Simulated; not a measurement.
# ZrIr: response to strain

Aim: deform ZrIr (equal xx and yy strain of +1 %) and compute stress, forces and field gradients with LAPW, PAW and all-electron datasets made for the crystal.

Method: DFT PBEsol, scalar-relativistic.

**1. The structure to begin with**

It takes space group Pm-3m (No. 221, cubic). The conventional cell has a = 3.318 Å, b = 3.318 Å, c = 3.318 Å, α = 90.00°, β = 90.00°, γ = 90.00°. Around Zr (site symmetry m-3m) lie 8 Ir at 2.87 Å. Ir (site symmetry m-3m) has 8 Zr at 2.87 Å as nearest neighbours.

Structure file:

```xyz
2
Lattice="3.3180 0.0000 0.0000 0.0000 3.3180 0.0000 0.0000 0.0000 3.3180" Properties=species:S:1:pos:R:3 pbc="T T T"
Zr    1.6590    1.6590    1.6590
Ir    0.0000    0.0000    0.0000
```

Atoms are numbered in the order of the input: Zr1, Ir2.

**2. The deformed structure**

Space group Pm-3m before, P4/mmm after.

**3. LAPW, all electrons**

The input, input.yaml:

```yaml
crystal:
  lattice:
    - [3.35118, 0.0, 0.0]
    - [0.0, 3.35118, 0.0]
    - [0.0, 0.0, 3.318]
  atoms:
    - { symbol: Zr, position: [0.5, 0.5, 0.5] }
    - { symbol: Ir, position: [0.0, 0.0, 0.0] }
kpoints:
  mp_grid: { grid: [10, 10, 10] }
  band_path:
    path:
      - [0.0, 0.0, 0.0]
      - [0.0, 0.5, 0.0]
      - [0.5, 0.5, 0.0]
      - [0.0, 0.0, 0.0]
      - [0.0, 0.0, 0.5]
      - [0.0, 0.5, 0.5]
      - [0.5, 0.5, 0.5]
      - [0.0, 0.0, 0.5]
      - [0.0, 0.5, 0.0]
    npoints: 5
scf:
  occupations: { method: fermi_dirac, width: 0.05 }
hamiltonian:
  xc: pbesol
  pseudopotentials: { kind: all_electron, lapw: { basis_error: 0.00025 } }
output:
  forces: true
  stress: true
  eigenvalues: true
```

Run with:

```bash
> dft run input.yaml --threads 1 --pin off --max-ram 3072MiB --backend cpu --events-out ev --progress --plain --runs-dir out
```

Output, cut to the lines that bear on the results:

```text
LAPW: plane waves up to 8.225 Å⁻¹, error target 2.5e-4 eV per atom; small_component_spin mean_spin; Zr in spheres of 1.395 Å, 30 of its electrons in bands, Dirac shells []; Ir in spheres of 1.498 Å, 41 of its electrons in bands, Dirac shells []
[...]
Pseudopotentials: kind: all_electron
Pseudopotential: Zr, LAPW, valence charge 30, Koelling and Harmon's equation, gaussian nucleus
Pseudopotential: Ir, LAPW, valence charge 41, Koelling and Harmon's equation, gaussian nucleus
Functional definition: PBEsol
[...]
Crystal: 2 atoms, lattice volume = 37.262 Å³
Basis set: ecut = 257.76669341896115 eV, 365 PW (Γ), exchange–correlation at level 2
Bands: 43, of which v1, the nominal top of the filled ones, is band 36 counted from 1 (35 counted from 0)
Symmetry: 16 space group operations
Space group: P4/mmm (ITA 123), of the structure as read, at distance tolerance 3.3e-5 Å
k-points: 126 of 1000
[...]
SCF iter   1: F=—  HF=-582763.483790 eV  |F-HF|=—  |Δ(HF+E_count)|=         —  Δρ=3.72e-2  dr2=1.06e0  ethr=1.50e-3  ⟨swp⟩=2.0  Hψ=32815  notcnv=0
[...]
the basis was enlarged: its passes take 1.4 MiB over the memory plan, 1 of 1 planned eigensolver slots
[...]
SCF iter  11: F=-582763.097152 eV  HF=-582763.097152 eV  |F-HF|=7.38e-8  |Δ(HF+E_count)|=   2.36e-8  Δρ=7.56e-6  dr2=4.02e-8  ethr=2.53e-10  ⟨swp⟩=2.0  Hψ=16155  notcnv=0
[...]
NSCF: frozen V_eff on 41 k-points
SCF converged after 11 iterations
Free energy (F): -582763.097152 eV
[...]
E sigma→0 (E₀):  -582763.088244 eV
Entropy (-TS):   -0.017815 eV (-8.908 meV/atom)
Fermi energy:    21.940172 eV
[...]
--- Forces (eV/Å), atoms counted from 1 ---
  atom   1  Zr    -0.00000000     0.00000000     0.00000000
  atom   2  Ir    -0.00000000     0.00000000     0.00000000
[...]
--- Stress (GPa, compression-positive) ---
      -11.832726      -0.000000       0.000000
       -0.000000     -11.832726      -0.000000
        0.000000      -0.000000     -11.746630
  P = ⅓ Tr σ = -11.8040 GPa (-118.040 kbar)
--- Band table (eV; the first three rows and the last of 126) ---
[...]
```

It took 66 s on 1 thread of Intel Xeon Platinum 8375C at 2.90GHz (Ice Lake), shared host; peak memory 0.74 GiB.

Result: pressure -11.80 GPa; no gap.

**4. Frozen-core PAW**

The input, input.yaml:

```yaml
crystal:
  lattice:
    - [3.35118, 0.0, 0.0]
    - [0.0, 3.35118, 0.0]
    - [0.0, 0.0, 3.318]
  atoms:
    - { symbol: Zr, position: [0.5, 0.5, 0.5] }
    - { symbol: Ir, position: [0.0, 0.0, 0.0] }
kpoints:
  mp_grid: { grid: [10, 10, 10] }
scf:
  occupations: { method: fermi_dirac, width: 0.05 }
hamiltonian:
  xc: pbesol
  pseudopotentials: { kind: paw }
output:
  forces: true
  stress: true
  eigenvalues: true
  efg: { contact_densities: true }
```

Run with:

```bash
> dft run input.yaml --threads 1 --pin off --max-ram 3072MiB --backend cpu --events-out ev --progress --plain --runs-dir out
```

Output, cut to the lines that bear on the results:

```text
Zr, Ir: output.efg is read without spin–orbit coupling, which moves field gradients at and beside such atoms by some per cent and up to a factor of two; PAW files take it under magnetization.noncollinear and magnetization.spin_orbit
[...]
Pseudopotentials: kind: paw
Pseudopotential: Zr, paw, valence charge 12, recommended cutoff 420 eV (normal)
Pseudopotential: Ir, paw, valence charge 17, recommended cutoff 420 eV (normal)
Functional definition: PBEsol
[...]
Crystal: 2 atoms, lattice volume = 37.262 Å³
Basis set: ecut = 420 eV, 739 PW (Γ), exchange–correlation on 48×48×48 points (8 copies of the dense FFT grid, shifted against one another)
Bands: 19, of which v1, the nominal top of the filled ones, is band 15 counted from 1 (14 counted from 0)
Symmetry: 16 space group operations
Space group: P4/mmm (ITA 123), of the structure as read, at distance tolerance 3.3e-5 Å
k-points: 126 of 1000
[...]
  atom   1  Zr     0.00000000    -0.00000000    -0.00000000
  atom   2  Ir     0.00000000     0.00000000     0.00000000
[...]
--- Stress (GPa, compression-positive) ---
      -11.834383      -0.000000       0.000000
       -0.000000     -11.834383      -0.000000
        0.000000      -0.000000     -11.746491
  P = ⅓ Tr σ = -11.8051 GPa (-118.051 kbar)
--- PAW observables at the nuclei: V_zz in 10²¹ V/m², potentials from the cell's mean, atoms counted from 1 ---
  atom   1  Zr V_zz =    +0.194909   η = 0.0000   by run symmetry: allowed
            electrostatic potential = -5933.825696 V   contact ρ = 489724.028628 e/Å³
  atom   2  Ir V_zz =    -0.391041   η = 0.0000   by run symmetry: allowed
            electrostatic potential = -15788.864500 V   contact ρ = 11152217.731657 e/Å³
--- Band table (eV; the first three rows and the last of 126) ---
  k-point 0: bands = ["-73.6693", "-30.8430", "-30.5107", "-30.5081", "-30.5081", "-8.7241", "-8.7241", "-8.7092", "10.4084", "13.2957", "13.3061", "16.1191", "16.1903", "16.1903", "19.6869", "19.8109", "22.5956", "22.5956", "22.6029"]
[...]
```

Run time: 5.8 s. Hardware: 1 thread of Intel Xeon Platinum 8375C at 2.90GHz (Ice Lake), shared host; peak memory 0.48 GiB.

In short: pressure -11.81 GPa; no gap; Vzz Zr1 0.19 (η = 0.00), Ir2 -0.39 (η = 0.00) (10²¹ V/m²).

**5. Datasets made for this crystal**

Changes to input.yaml since step 4:

```diff
@@ -14,3 +14,3 @@
   xc: pbesol
-  pseudopotentials: { kind: paw }
+  pseudopotentials: { kind: all_electron, datasets: crystal }
 output:
```

Run with:

```bash
> dft run input.yaml --threads 1 --pin off --max-ram 3072MiB --backend cpu --events-out ev --progress --plain --runs-dir out
```

Output, cut to the lines that bear on the results:

```text
[...]
band count auto-derived: 21 (N_el = 29.0; filled up to band 15; 19 by the electrons, moments and atoms)
Zr, Ir: output.efg is read without spin–orbit coupling, which moves field gradients at and beside such atoms by some per cent and up to a factor of two; PAW files take it under magnetization.noncollinear and magnetization.spin_orbit
[...]
Pseudopotentials: kind: all_electron
Pseudopotential: Zr, paw, valence charge 12, recommended cutoff 260 eV (normal), Koelling and Harmon's equation, gaussian nucleus
Pseudopotential: Ir, paw, valence charge 17, recommended cutoff 260 eV (normal), Koelling and Harmon's equation, gaussian nucleus
Functional definition: PBEsol
[...]
Crystal: 2 atoms, lattice volume = 37.262 Å³
Basis set: ecut = 260 eV, 365 PW (Γ), exchange–correlation on 36×36×36 points (8 copies of the dense FFT grid, shifted against one another)
[...]
  atom   1  Zr     0.00000000    -0.00000000    -0.00000000
  atom   2  Ir     0.00000000     0.00000000     0.00000000
[...]
--- Stress (GPa, compression-positive) ---
      -11.829975      -0.000000       0.000000
       -0.000000     -11.829975      -0.000000
        0.000000      -0.000000     -11.744086
  P = ⅓ Tr σ = -11.8013 GPa (-118.013 kbar)
--- PAW observables at the nuclei: V_zz in 10²¹ V/m², potentials from the cell's mean, atoms counted from 1 ---
  atom   1  Zr V_zz =    +0.192467   η = 0.0000   by run symmetry: allowed
            electrostatic potential = -5931.958792 V   contact ρ = 489786.309082 e/Å³
  atom   2  Ir V_zz =    -0.385055   η = 0.0000   by run symmetry: allowed
            electrostatic potential = -15785.953049 V   contact ρ = 11145851.689633 e/Å³
--- Band table (eV; the first three rows and the last of 126) ---
  k-point 0: bands = ["-70.2233", "-27.3900", "-27.0610", "-27.0586", "-27.0586", "-5.2719", "-5.2719", "-5.2570", "13.8607", "16.7470", "16.7574", "19.5697", "19.6409", "19.6409", "23.1383", "23.2623", "26.0476", "26.0476", "26.0548"]
[...]
```

Run time: 17 s. Hardware: 1 thread of Intel Xeon Platinum 8375C at 2.90GHz (Ice Lake), shared host; peak memory 0.61 GiB.

In short: pressure -11.80 GPa; no gap; Vzz Zr1 0.19 (η = 0.00), Ir2 -0.39 (η = 0.00) (10²¹ V/m²).

**6. Side by side**

Stress (GPa, compression positive):

```
          method      xx      yy      zz    yz    xz    xy
            LAPW  -11.83  -11.83  -11.75  0.00  0.00  0.00
             PAW  -11.83  -11.83  -11.75  0.00  0.00  0.00
crystal datasets  -11.83  -11.83  -11.74  0.00  0.00  0.00
```

```
          method  pressure (GPa)  Vzz Zr1 (10²¹ V/m²)  Vzz Ir2 (10²¹ V/m²)  SCF cycles, all passes
            LAPW          -11.80                    –                    –                      11
             PAW          -11.81                 0.19                -0.39                       6
crystal datasets          -11.80                 0.19                -0.39                       9
```

**7. Results**

```
                                 quantity                                                 value
                                 pressure  LAPW -11.80, PAW -11.81, crystal datasets -11.80 GPa
largest shear or deviatoric stress (LAPW)                                              0.06 GPa
```

**Reading.** The largest part of the stress beyond the pressure is 0.06 GPa in size, in the zz component; the atoms are carried along and not relaxed. No run of the undeformed cell stands beside it, so the pressure holds what the given cell had before the change. PAW: stress within 0.01 GPa of LAPW. Crystal datasets: stress within 0.01 GPa of LAPW. Spin-orbit coupling is left out, though the cell holds Ir; in elements this heavy it can shift bands and gaps by tenths of an eV.
